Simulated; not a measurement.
**InP3: Re on a In site**

Aim: put Re on a In site into a supercell of InP3 (R-3m host), relax it, and see where its spin, its levels and any extra charge sit.

Computed with an electronic-structure code (DFT PBE, scalar-relativistic, plane waves, PAW, unless a step's input says otherwise).

2 further runs of the same task are left out: 2 that didn't finish.

## (1) The structure to begin with

Symmetry: R-3m, No. 166, trigonal system. The conventional cell has a = 7.449 Å, b = 7.449 Å, c = 9.885 Å, α = 90.00°, β = 90.00°, γ = 120.00°. In (site symmetry 3m) is surrounded by 6 P at 2.64 to 2.90 Å. P (site symmetry m) has 2 P at 2.20 Å and 2 In at 2.64 to 2.90 Å in its first shell of neighbours.

As a file:

```
CELL_PARAMETERS angstrom
7.44900 4.30068 6.59000
-7.44900 4.30068 6.59000
0.00000 -8.60136 6.59000
ATOMIC_POSITIONS crystal
In 0.13775 0.13775 0.13775
In 0.13775 0.13775 0.63775
In 0.13775 0.63775 0.13775
In 0.13775 0.63775 0.63775
In 0.63775 0.13775 0.13775
In 0.63775 0.13775 0.63775
In 0.63775 0.63775 0.13775
In 0.63775 0.63775 0.63775
In 0.36225 0.36225 0.36225
In 0.36225 0.36225 0.86225
In 0.36225 0.86225 0.36225
In 0.36225 0.86225 0.86225
In 0.86225 0.36225 0.36225
In 0.86225 0.36225 0.86225
In 0.86225 0.86225 0.36225
In 0.86225 0.86225 0.86225
P 0.39815 0.12070 0.39815
P 0.39815 0.12070 0.89815
P 0.39815 0.62070 0.39815
P 0.39815 0.62070 0.89815
P 0.89815 0.12070 0.39815
P 0.89815 0.12070 0.89815
P 0.89815 0.62070 0.39815
P 0.89815 0.62070 0.89815
P 0.39815 0.39815 0.12070
P 0.39815 0.39815 0.62070
P 0.39815 0.89815 0.12070
P 0.39815 0.89815 0.62070
P 0.89815 0.39815 0.12070
P 0.89815 0.39815 0.62070
P 0.89815 0.89815 0.12070
P 0.89815 0.89815 0.62070
P 0.12070 0.39815 0.39815
P 0.12070 0.39815 0.89815
P 0.12070 0.89815 0.39815
P 0.12070 0.89815 0.89815
P 0.62070 0.39815 0.39815
P 0.62070 0.39815 0.89815
P 0.62070 0.89815 0.39815
P 0.62070 0.89815 0.89815
P 0.10185 0.37930 0.10185
P 0.10185 0.37930 0.60185
P 0.10185 0.87930 0.10185
P 0.10185 0.87930 0.60185
P 0.60185 0.37930 0.10185
P 0.60185 0.37930 0.60185
P 0.60185 0.87930 0.10185
P 0.60185 0.87930 0.60185
P 0.37930 0.10185 0.10185
P 0.37930 0.10185 0.60185
P 0.37930 0.60185 0.10185
P 0.37930 0.60185 0.60185
P 0.87930 0.10185 0.10185
P 0.87930 0.10185 0.60185
P 0.87930 0.60185 0.10185
P 0.87930 0.60185 0.60185
P 0.10185 0.10185 0.37930
P 0.10185 0.10185 0.87930
P 0.10185 0.60185 0.37930
P 0.10185 0.60185 0.87930
P 0.60185 0.10185 0.37930
P 0.60185 0.10185 0.87930
P 0.60185 0.60185 0.37930
P 0.60185 0.60185 0.87930
```

The runs take a perfect supercell of 64 atoms; the defect goes to fractional position (0.138, 0.138, 0.138).

## (2) The perfect supercell

Input file input.yaml:

```yaml
crystal:
  lattice:
    - [7.449, 4.300682, 6.59]
    - [-7.449, 4.300682, 6.59]
    - [0.0, -8.601364, 6.59]
  atoms:
    - { symbol: In, position: [0.13775, 0.13775, 0.13775] }
    - { symbol: In, position: [0.13775, 0.13775, 0.63775] }
    - { symbol: In, position: [0.13775, 0.63775, 0.13775] }
    - { symbol: In, position: [0.13775, 0.63775, 0.63775] }
    - { symbol: In, position: [0.63775, 0.13775, 0.13775] }
    - { symbol: In, position: [0.63775, 0.13775, 0.63775] }
    - { symbol: In, position: [0.63775, 0.63775, 0.13775] }
    - { symbol: In, position: [0.63775, 0.63775, 0.63775] }
    - { symbol: In, position: [0.36225, 0.36225, 0.36225] }
    - { symbol: In, position: [0.36225, 0.36225, 0.86225] }
    - { symbol: In, position: [0.36225, 0.86225, 0.36225] }
    - { symbol: In, position: [0.36225, 0.86225, 0.86225] }
    - { symbol: In, position: [0.86225, 0.36225, 0.36225] }
    - { symbol: In, position: [0.86225, 0.36225, 0.86225] }
    - { symbol: In, position: [0.86225, 0.86225, 0.36225] }
    - { symbol: In, position: [0.86225, 0.86225, 0.86225] }
    - { symbol: P, position: [0.39815, 0.1207, 0.39815] }
    - { symbol: P, position: [0.39815, 0.1207, 0.89815] }
    - { symbol: P, position: [0.39815, 0.6207, 0.39815] }
    - { symbol: P, position: [0.39815, 0.6207, 0.89815] }
    - { symbol: P, position: [0.89815, 0.1207, 0.39815] }
    - { symbol: P, position: [0.89815, 0.1207, 0.89815] }
    - { symbol: P, position: [0.89815, 0.6207, 0.39815] }
    - { symbol: P, position: [0.89815, 0.6207, 0.89815] }
    - { symbol: P, position: [0.39815, 0.39815, 0.1207] }
    - { symbol: P, position: [0.39815, 0.39815, 0.6207] }
    - { symbol: P, position: [0.39815, 0.89815, 0.1207] }
    - { symbol: P, position: [0.39815, 0.89815, 0.6207] }
    - { symbol: P, position: [0.89815, 0.39815, 0.1207] }
    - { symbol: P, position: [0.89815, 0.39815, 0.6207] }
    - { symbol: P, position: [0.89815, 0.89815, 0.1207] }
    - { symbol: P, position: [0.89815, 0.89815, 0.6207] }
    - { symbol: P, position: [0.1207, 0.39815, 0.39815] }
    - { symbol: P, position: [0.1207, 0.39815, 0.89815] }
    - { symbol: P, position: [0.1207, 0.89815, 0.39815] }
    - { symbol: P, position: [0.1207, 0.89815, 0.89815] }
    - { symbol: P, position: [0.6207, 0.39815, 0.39815] }
    - { symbol: P, position: [0.6207, 0.39815, 0.89815] }
    - { symbol: P, position: [0.6207, 0.89815, 0.39815] }
    - { symbol: P, position: [0.6207, 0.89815, 0.89815] }
    - { symbol: P, position: [0.10185, 0.3793, 0.10185] }
    - { symbol: P, position: [0.10185, 0.3793, 0.60185] }
    - { symbol: P, position: [0.10185, 0.8793, 0.10185] }
    - { symbol: P, position: [0.10185, 0.8793, 0.60185] }
    - { symbol: P, position: [0.60185, 0.3793, 0.10185] }
    - { symbol: P, position: [0.60185, 0.3793, 0.60185] }
    - { symbol: P, position: [0.60185, 0.8793, 0.10185] }
    - { symbol: P, position: [0.60185, 0.8793, 0.60185] }
    - { symbol: P, position: [0.3793, 0.10185, 0.10185] }
    - { symbol: P, position: [0.3793, 0.10185, 0.60185] }
    - { symbol: P, position: [0.3793, 0.60185, 0.10185] }
    - { symbol: P, position: [0.3793, 0.60185, 0.60185] }
    - { symbol: P, position: [0.8793, 0.10185, 0.10185] }
    - { symbol: P, position: [0.8793, 0.10185, 0.60185] }
    - { symbol: P, position: [0.8793, 0.60185, 0.10185] }
    - { symbol: P, position: [0.8793, 0.60185, 0.60185] }
    - { symbol: P, position: [0.10185, 0.10185, 0.3793] }
    - { symbol: P, position: [0.10185, 0.10185, 0.8793] }
    - { symbol: P, position: [0.10185, 0.60185, 0.3793] }
    - { symbol: P, position: [0.10185, 0.60185, 0.8793] }
    - { symbol: P, position: [0.60185, 0.10185, 0.3793] }
    - { symbol: P, position: [0.60185, 0.10185, 0.8793] }
    - { symbol: P, position: [0.60185, 0.60185, 0.3793] }
    - { symbol: P, position: [0.60185, 0.60185, 0.8793] }
basis:
  ecutwfc: 420
  fft_grid_basis: typed
kpoints:
  mp_grid: { grid: [3, 3, 3] }
hamiltonian:
  xc: pbe
  pseudopotentials: { kind: paw }
scf:
  occupations: { method: gaussian, width: 0.05 }
output:
  forces: true
  stress: false
  eigenvalues: true
  bader: false
  write_density: true
  volumetric_format: npy
```

Launch:

```console
dft run input.yaml --threads 8 --pin off --max-ram 16384MiB --backend cpu --events-out ev --progress --plain --runs-dir out
```

What it wrote, shortened:

```text
Warning: RAYON_NUM_THREADS=8 ignored (pool sized by the plan → 8); use --threads N
[...]
Pseudopotentials: kind: paw
Pseudopotential: In, paw, valence charge 13, recommended cutoff 420 eV (normal), In.paw
Pseudopotential: P, paw, valence charge 5, recommended cutoff 420 eV (normal), P.paw
Functional definition: PBE
[...]
Crystal: 64 atoms, lattice volume = 1266.695 Å³
Basis set: ecut = 420 eV, 24701 PW (Γ), exchange–correlation on 150×150×150 points (8 copies of the dense FFT grid, shifted against one another)
Bands: 288, of which v1, the nominal top of the filled ones, is band 224 counted from 1 (223 counted from 0)
Symmetry: 96 space group operations
[...]
SCF converged after 7 iterations
Free energy (F): -125843.130270 eV
[...]
E sigma→0 (E₀):  -125843.125340 eV
Entropy (-TS):   -0.009859 eV (-0.154 meV/atom)
Fermi energy:    8.440730 eV
[...]
--- Forces (eV/Å), atoms counted from 1 ---
  atom   1  In    -0.00000000     0.00000000    -0.12320715
  atom   2  In    -0.00000000     0.00000000    -0.12320715
  atom   3  In    -0.00000000     0.00000000    -0.12320715
  atom   4  In    -0.00000000     0.00000000    -0.12320715
  atom   5  In    -0.00000000     0.00000000    -0.12320715
  atom   6  In    -0.00000000     0.00000000    -0.12320715
  atom   7  In    -0.00000000     0.00000000    -0.12320715
  atom   8  In    -0.00000000     0.00000000    -0.12320715
[...]
--- Band table (eV; the first three rows and the last of 6) ---
[...]
```

Run time: 27 s. Hardware: 8 threads of Arm Neoverse V1, shared host; peak memory 10 GiB.

(Continued in part 2 of 3.)
